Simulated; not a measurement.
# CH₇AlSi₂: one molecule under many settings

How do the results and run time of CH₇AlSi₂ respond when the settings are drawn wide?

Computed with an electronic-structure code, Gaussian basis. Level: the settings change from run to run.

### Step 1. The molecule

An earlier PBE0-D4 in a triple-zeta def2 set relaxation fixed the geometry.

SMILES `[CH3][Al]1[SiH2][SiH2]1`, 11 atoms, charge 0, spin multiplicity 1.

Atoms are counted from 1 here; the program's logs count them from 0.

Bond lengths: C1–Al2 1.947 Å, C1–H5 1.092 Å, C1–H6 1.094 Å, C1–H7 1.095 Å, Al2–Si3 2.411 Å, Al2–Si4 2.410 Å, Si3–Si4 2.335 Å, Si3–H8 1.491 Å, Si3–H9 1.500 Å, Si4–H10 1.491 Å, Si4–H11 1.500 Å. Angles: Al2–C1–H5 112.3°, Al2–C1–H6 110.5°, Al2–C1–H7 109.9°, H5–C1–H6 108.7°, H5–C1–H7 108.2°, H6–C1–H7 107.1°, C1–Al2–Si3 150.3°, C1–Al2–Si4 151.8°, Si3–Al2–Si4 57.9°, Al2–Si3–Si4 61.0°, Al2–Si3–H8 143.8°, Al2–Si3–H9 98.5°, Si4–Si3–H8 128.6°, Si4–Si3–H9 105.3°, H8–Si3–H9 109.3°, Al2–Si4–Si3 61.1°, Al2–Si4–H10 143.6°, Al2–Si4–H11 98.5° and more.

Coordinates:

```xyz
11

C    -1.2673    1.9920   -0.6061
Al   -0.2388    0.4078   -0.1320
Si    0.2963   -1.3532    1.4256
Si    1.4057   -1.2832   -0.6277
H    -0.7853    2.5802   -1.3895
H    -1.4136    2.6294    0.2710
H    -2.2608    1.6983   -0.9600
H    -0.2605   -2.5367    2.1412
H     1.1550   -0.5628    2.3679
H     2.8522   -1.5020   -0.9147
H     0.5824   -2.1268   -1.5552
```

### Step 2. PBE0-DH/def2-TZVPD

Options: multiplicity 3, atoms shaken by 0.08 Å, the search for lower states set to off.

Contents of in.yaml:

```yaml
crystal:
  periodic: [false, false, false]
  atoms:
    - {symbol: C, position_ang: [-1.218895, 2.034548, -0.690578]}
    - {symbol: Al, position_ang: [-0.177170, 0.504814, -0.171830]}
    - {symbol: Si, position_ang: [0.377918, -1.193664, 1.379504]}
    - {symbol: Si, position_ang: [1.401332, -1.322901, -0.609349]}
    - {symbol: H, position_ang: [-0.768083, 2.619188, -1.343296]}
    - {symbol: H, position_ang: [-1.569100, 2.667605, 0.285913]}
    - {symbol: H, position_ang: [-2.321938, 1.732412, -0.996833]}
    - {symbol: H, position_ang: [-0.225395, -2.414507, 2.237726]}
    - {symbol: H, position_ang: [1.190356, -0.497485, 2.390296]}
    - {symbol: H, position_ang: [2.923771, -1.404593, -0.866986]}
    - {symbol: H, position_ang: [0.575027, -2.067441, -1.645487]}
basis:
  gaussian: {orbitals: def2-TZVPD}
magnetization: {spin_polarized: true, initial_magnetization: 2}
hamiltonian: {xc: {name: PBE0-DH}}
scf: {lower_state_search: off}
```

On the command line:

```
$ dft run in.yaml --threads 2 --pin off --events-out ev --progress --plain --max-ram 4352MiB
```

Standard output:

```text
Functional definition: PBE0-DH
  name "PBE0-DH"
  cite "Brémond & Adamo, J. Chem. Phys. 135, 024106 (2011) doi:10.1063/1.3604569"
  cite "Perdew, Burke & Ernzerhof, Phys. Rev. Lett. 77, 3865 (1996) doi:10.1103/PhysRevLett.77.3865"
  parameter a = 1/2
  parameter c = 1/8
  exchange = (1 - a)*pbe_x + a*exact_x
  correlation = (1 - c)*pbe_c + c*(mp2_os + mp2_ss)
these checks for a lower state are left out or cut short: stability, starts, cluster_reference, orbital_swaps, neighbouring_geometries, increment
1562 factors; integrals over basis functions are off by at most 1.0e-3 eV
mean field evaluation 1: about -23481.0444 eV, gradient 2.9e1 eV
mean field evaluation 2: about -23481.0982 eV, gradient 2.9e1 eV
mean field evaluation 4: about -23485.2826 eV, gradient 2.5e0 eV
mean field evaluation 8: about -23485.3535 eV, gradient 1.3e-1 eV
mean field evaluation 16: about -23485.3545 eV, gradient 4.3e-3 eV
mean field -23485.35454500 eV, -863.0708605836 hartree, gradient 9.2e-6 eV, S^2 2.018286; 0 other end points of the search recorded, 0 dependent functions left out
16 core orbitals not correlated: weight in the atoms' cores, before any rotation towards them, 1.000 or more for the frozen orbitals, at most 0.000 for the correlated occupied ones
reference -23485.35457814 eV, -863.0708618014 hartree; 12, 10 occupied and 201, 203 virtual orbitals, 1562 factors
second order -16.52522596 eV of doubles, -0.00000000 eV of singles
Total energy: -23487.42023138 eV, -863.1467731580 hartree
Checks for a lower state left out: stability, starts, cluster_reference, orbital_swaps, neighbouring_geometries, increment
```

It took 13 s on 2 threads of Arm Neoverse V2, shared host; peak memory 0.71 GiB.

⟨S²⟩ 2.018.

### Step 3. PBE0/def2-TZVPP

Options: charge +1, multiplicity 2, the search for lower states set to full.

Contents of in.yaml:

```yaml
crystal:
  periodic: [false, false, false]
  atoms:
    - {symbol: C, position_ang: [-1.267267, 1.992019, -0.606082]}
    - {symbol: Al, position_ang: [-0.238840, 0.407784, -0.131965]}
    - {symbol: Si, position_ang: [0.296265, -1.353239, 1.425643]}
    - {symbol: Si, position_ang: [1.405734, -1.283150, -0.627707]}
    - {symbol: H, position_ang: [-0.785271, 2.580178, -1.389524]}
    - {symbol: H, position_ang: [-1.413574, 2.629373, 0.270972]}
    - {symbol: H, position_ang: [-2.260761, 1.698278, -0.960036]}
    - {symbol: H, position_ang: [-0.260500, -2.536741, 2.141202]}
    - {symbol: H, position_ang: [1.154959, -0.562753, 2.367860]}
    - {symbol: H, position_ang: [2.852248, -1.502022, -0.914729]}
    - {symbol: H, position_ang: [0.582406, -2.126827, -1.555235]}
basis:
  gaussian: {orbitals: def2-TZVPP}
total_charge: 1
magnetization: {spin_polarized: true, initial_magnetization: 1}
hamiltonian: {xc: {name: PBE0}}
scf: {lower_state_search: full}
output: {forces: true}
```

Same command.

Standard output (excerpt; [...] marks lines left out):

```text
Functional definition: PBE0
  name "PBE0"
  cite "Adamo & Barone, J. Chem. Phys. 110, 6158 (1999) doi:10.1063/1.478522"
  cite "Perdew, Burke & Ernzerhof, Phys. Rev. Lett. 77, 3865 (1996) doi:10.1103/PhysRevLett.77.3865"
  parent pbe
[...]
1475 factors; their error is unknown
[...]
mean field -23484.28842686 eV, -863.0316814646 hartree, gradient 2.0e-5 eV, S^2 0.760887; 12 other end points of the search recorded, 0 dependent functions left out
[...]
reference -23484.28846691 eV, -863.0316829364 hartree; 27, 26 occupied and 228, 229 virtual orbitals, 1475 factors
Total energy: -23484.28846691 eV, -863.0316829364 hartree
Atom 0 at    -1.267267     1.992019    -0.606082 Å, force     0.112578    -0.326839     0.134328 eV/Å
Atom 1 at    -0.238840     0.407784    -0.131965 Å, force    -1.306834     2.099424    -0.656019 eV/Å
Atom 2 at     0.296265    -1.353239     1.425643 Å, force     1.785085    -1.069546     0.477798 eV/Å
Atom 3 at     1.405734    -1.283150    -0.627707 Å, force     0.186226    -2.047193     0.475923 eV/Å
Atom 4 at    -0.785271     2.580178    -1.389524 Å, force     0.053661    -0.032219    -0.001290 eV/Å
Atom 5 at    -1.413574     2.629373     0.270972 Å, force     0.053729    -0.015192     0.014763 eV/Å
Atom 6 at    -2.260761     1.698278    -0.960036 Å, force     0.026490    -0.038691    -0.016218 eV/Å
Atom 7 at    -0.260500    -2.536741     2.141202 Å, force    -0.480165     0.222635    -0.353494 eV/Å
Atom 8 at     1.154959    -0.562753     2.367860 Å, force    -0.271114     0.213382    -0.177147 eV/Å
Atom 9 at     2.852248    -1.502022    -0.914729 Å, force    -0.058620     0.623473     0.100050 eV/Å
Atom 10 at     0.582406    -2.126827    -1.555235 Å, force    -0.101036     0.370765     0.001307 eV/Å
Dipole moment:    -0.062085     0.095797    -0.028763 e Å
```

Wall time 99 s (2 threads of Arm Neoverse V2, shared host); peak memory 1.1 GiB.

Largest force 2.558 eV/Å, ⟨S²⟩ 0.761.

### Step 4. PBE0-DH/def2-SVP

in.yaml, as its differences from that of step 3:

```diff
@@ -15,7 +15,4 @@
 basis:
-  gaussian: {orbitals: def2-TZVPP}
-total_charge: 1
-magnetization: {spin_polarized: true, initial_magnetization: 1}
-hamiltonian: {xc: {name: PBE0}}
-scf: {lower_state_search: full}
+  gaussian: {orbitals: def2-SVP}
+hamiltonian: {xc: {name: PBE0-DH}}
 output: {forces: true}
```

Same command.

Standard output (excerpt; [...] marks lines left out):

```text
Functional definition: PBE0-DH
  name "PBE0-DH"
  cite "Brémond & Adamo, J. Chem. Phys. 135, 024106 (2011) doi:10.1063/1.3604569"
  cite "Perdew, Burke & Ernzerhof, Phys. Rev. Lett. 77, 3865 (1996) doi:10.1103/PhysRevLett.77.3865"
[...]
1003 factors; integrals over basis functions are off by at most 1.3e-3 eV
[...]
mean field -23479.30743213 eV, -862.8486332846 hartree, gradient 8.2e-7 eV, S^2 0.000000; 0 other end points of the search recorded, 0 dependent functions left out
16 core orbitals not correlated: weight in the atoms' cores, before any rotation towards them, 1.000 or more for the frozen orbitals, at most 0.000 for the correlated occupied ones
reference -23479.30745408 eV, -862.8486340914 hartree; 11, 11 occupied and 76, 76 virtual orbitals, 1003 factors
second order -13.97462617 eV of doubles, -0.00000000 eV of singles
[...]
Atom 1 at    -0.238840     0.407784    -0.131965 Å, force    -0.001152     0.011237    -0.003985 eV/Å
Atom 2 at     0.296265    -1.353239     1.425643 Å, force    -0.026867    -0.009181     0.079541 eV/Å
Atom 3 at     1.405734    -1.283150    -0.627707 Å, force     0.039258    -0.016222    -0.074134 eV/Å
Atom 4 at    -0.785271     2.580178    -1.389524 Å, force     0.070320     0.098369    -0.122686 eV/Å
Atom 5 at    -1.413574     2.629373     0.270972 Å, force    -0.028735     0.099774     0.122937 eV/Å
Atom 6 at    -2.260761     1.698278    -0.960036 Å, force    -0.145434    -0.034875    -0.049381 eV/Å
Atom 7 at    -0.260500    -2.536741     2.141202 Å, force    -0.013943     0.005793    -0.032844 eV/Å
Atom 8 at     1.154959    -0.562753     2.367860 Å, force     0.029100     0.003685     0.012481 eV/Å
Atom 9 at     2.852248    -1.502022    -0.914729 Å, force    -0.007586     0.027551     0.022485 eV/Å
Atom 10 at     0.582406    -2.126827    -1.555235 Å, force    -0.012235    -0.029717    -0.003486 eV/Å
Dipole moment:    -0.243653     0.381346    -0.117745 e Å
```

Run time: 6.5 s. Hardware: 2 threads of Arm Neoverse V2, shared host.

Largest force 0.191 eV/Å, dipole 2.25 D.

### Step 5. SVWN5/def2-TZVP

Options: coordinates scaled by 0.92.

Contents of in.yaml:

```yaml
crystal:
  periodic: [false, false, false]
  atoms:
    - {symbol: C, position_ang: [-1.165886, 1.832658, -0.557596]}
    - {symbol: Al, position_ang: [-0.219732, 0.375161, -0.121408]}
    - {symbol: Si, position_ang: [0.272564, -1.244980, 1.311591]}
    - {symbol: Si, position_ang: [1.293276, -1.180498, -0.577491]}
    - {symbol: H, position_ang: [-0.722449, 2.373763, -1.278362]}
    - {symbol: H, position_ang: [-1.300488, 2.419023, 0.249295]}
    - {symbol: H, position_ang: [-2.079900, 1.562416, -0.883233]}
    - {symbol: H, position_ang: [-0.239660, -2.333802, 1.969906]}
    - {symbol: H, position_ang: [1.062562, -0.517733, 2.178431]}
    - {symbol: H, position_ang: [2.624068, -1.381860, -0.841550]}
    - {symbol: H, position_ang: [0.535814, -1.956681, -1.430816]}
basis:
  gaussian: {orbitals: def2-TZVP}
hamiltonian: {xc: {name: SVWN5}}
```

The command is unchanged.

Standard output:

```text
Functional definition: SVWN5
  name "SVWN5"
  cite "Dirac, Proc. Camb. Phil. Soc. 26, 376 (1930) doi:10.1017/S0305004100016108"
  cite "Slater, Phys. Rev. 81, 385 (1951) doi:10.1103/PhysRev.81.385"
  cite "Vosko, Wilk & Nusair, Can. J. Phys. 58, 1200 (1980) doi:10.1139/p80-159"
  exchange = slater_x
  correlation = vwn5_c
1251 factors; their error is unknown
mean field evaluation 1: about -23383.9594 eV, gradient 7.9e1 eV
mean field evaluation 2: about -23367.6413 eV, gradient 1.0e2 eV
mean field evaluation 4: about -23398.2964 eV, gradient 1.2e1 eV
mean field evaluation 8: about -23398.8571 eV, gradient 2.2e-1 eV
mean field evaluation 16: about -23398.8349 eV, gradient 2.7e-4 eV
mean field -23398.83491804 eV, -859.8913229380 hartree, gradient 5.2e-5 eV, S^2 0.000000; 0 other end points of the search recorded, 0 dependent functions left out
reference -23398.83496425 eV, -859.8913246364 hartree; 27, 27 occupied and 157, 157 virtual orbitals, 1251 factors
Total energy: -23398.83496425 eV, -859.8913246364 hartree
```

Run time: 1.6 s. Hardware: 2 threads of Arm Neoverse V2, shared host.

### Step 6. LC-wPBE/6-31G

Options: atoms shaken by 0.03 Å.

Contents of in.yaml:

```yaml
crystal:
  periodic: [false, false, false]
  atoms:
    - {symbol: C, position_ang: [-1.212646, 1.995736, -0.609127]}
    - {symbol: Al, position_ang: [-0.236051, 0.382132, -0.191869]}
    - {symbol: Si, position_ang: [0.298573, -1.358014, 1.432575]}
    - {symbol: Si, position_ang: [1.432005, -1.280044, -0.613415]}
    - {symbol: H, position_ang: [-0.791393, 2.561342, -1.398982]}
    - {symbol: H, position_ang: [-1.471060, 2.620924, 0.252809]}
    - {symbol: H, position_ang: [-2.254914, 1.682183, -0.963580]}
    - {symbol: H, position_ang: [-0.240990, -2.604898, 2.186450]}
    - {symbol: H, position_ang: [1.176894, -0.604933, 2.366295]}
    - {symbol: H, position_ang: [2.804048, -1.536797, -0.928620]}
    - {symbol: H, position_ang: [0.590581, -2.127396, -1.538186]}
basis:
  gaussian: {orbitals: 6-31G}
hamiltonian: {xc: {name: LC-wPBE}}
```

Same command.

Standard output (excerpt; [...] marks lines left out):

```text
Functional definition: LC-wPBE
  name "LC-wPBE"
  cite "Vydrov & Scuseria, J. Chem. Phys. 125, 234109 (2006) doi:10.1063/1.2409292"
  cite "Heyd & Scuseria, J. Chem. Phys. 120, 7274 (2004) doi:10.1063/1.1668634"
  cite "Ernzerhof & Perdew, J. Chem. Phys. 109, 3313 (1998) doi:10.1063/1.476928"
  cite "Perdew, Burke & Ernzerhof, Phys. Rev. Lett. 77, 3865 (1996) doi:10.1103/PhysRevLett.77.3865"
  parent pbe
[...]
769 factors; integrals over basis functions are off by at most 2.0e-4 eV
387 factors; integrals over basis functions are off by at most 1.4e-5 eV
[...]
mean field -23490.24438140 eV, -863.2505587568 hartree, gradient 2.9e-5 eV, S^2 0.000000; 0 other end points of the search recorded, 0 dependent functions left out
reference -23490.24438140 eV, -863.2505587571 hartree; 27, 27 occupied and 35, 35 virtual orbitals, 769 factors
Total energy: -23490.24438140 eV, -863.2505587571 hartree
```

It took 1.4 s on 2 threads of Arm Neoverse V2, shared host.

[end of part 1 of 2]
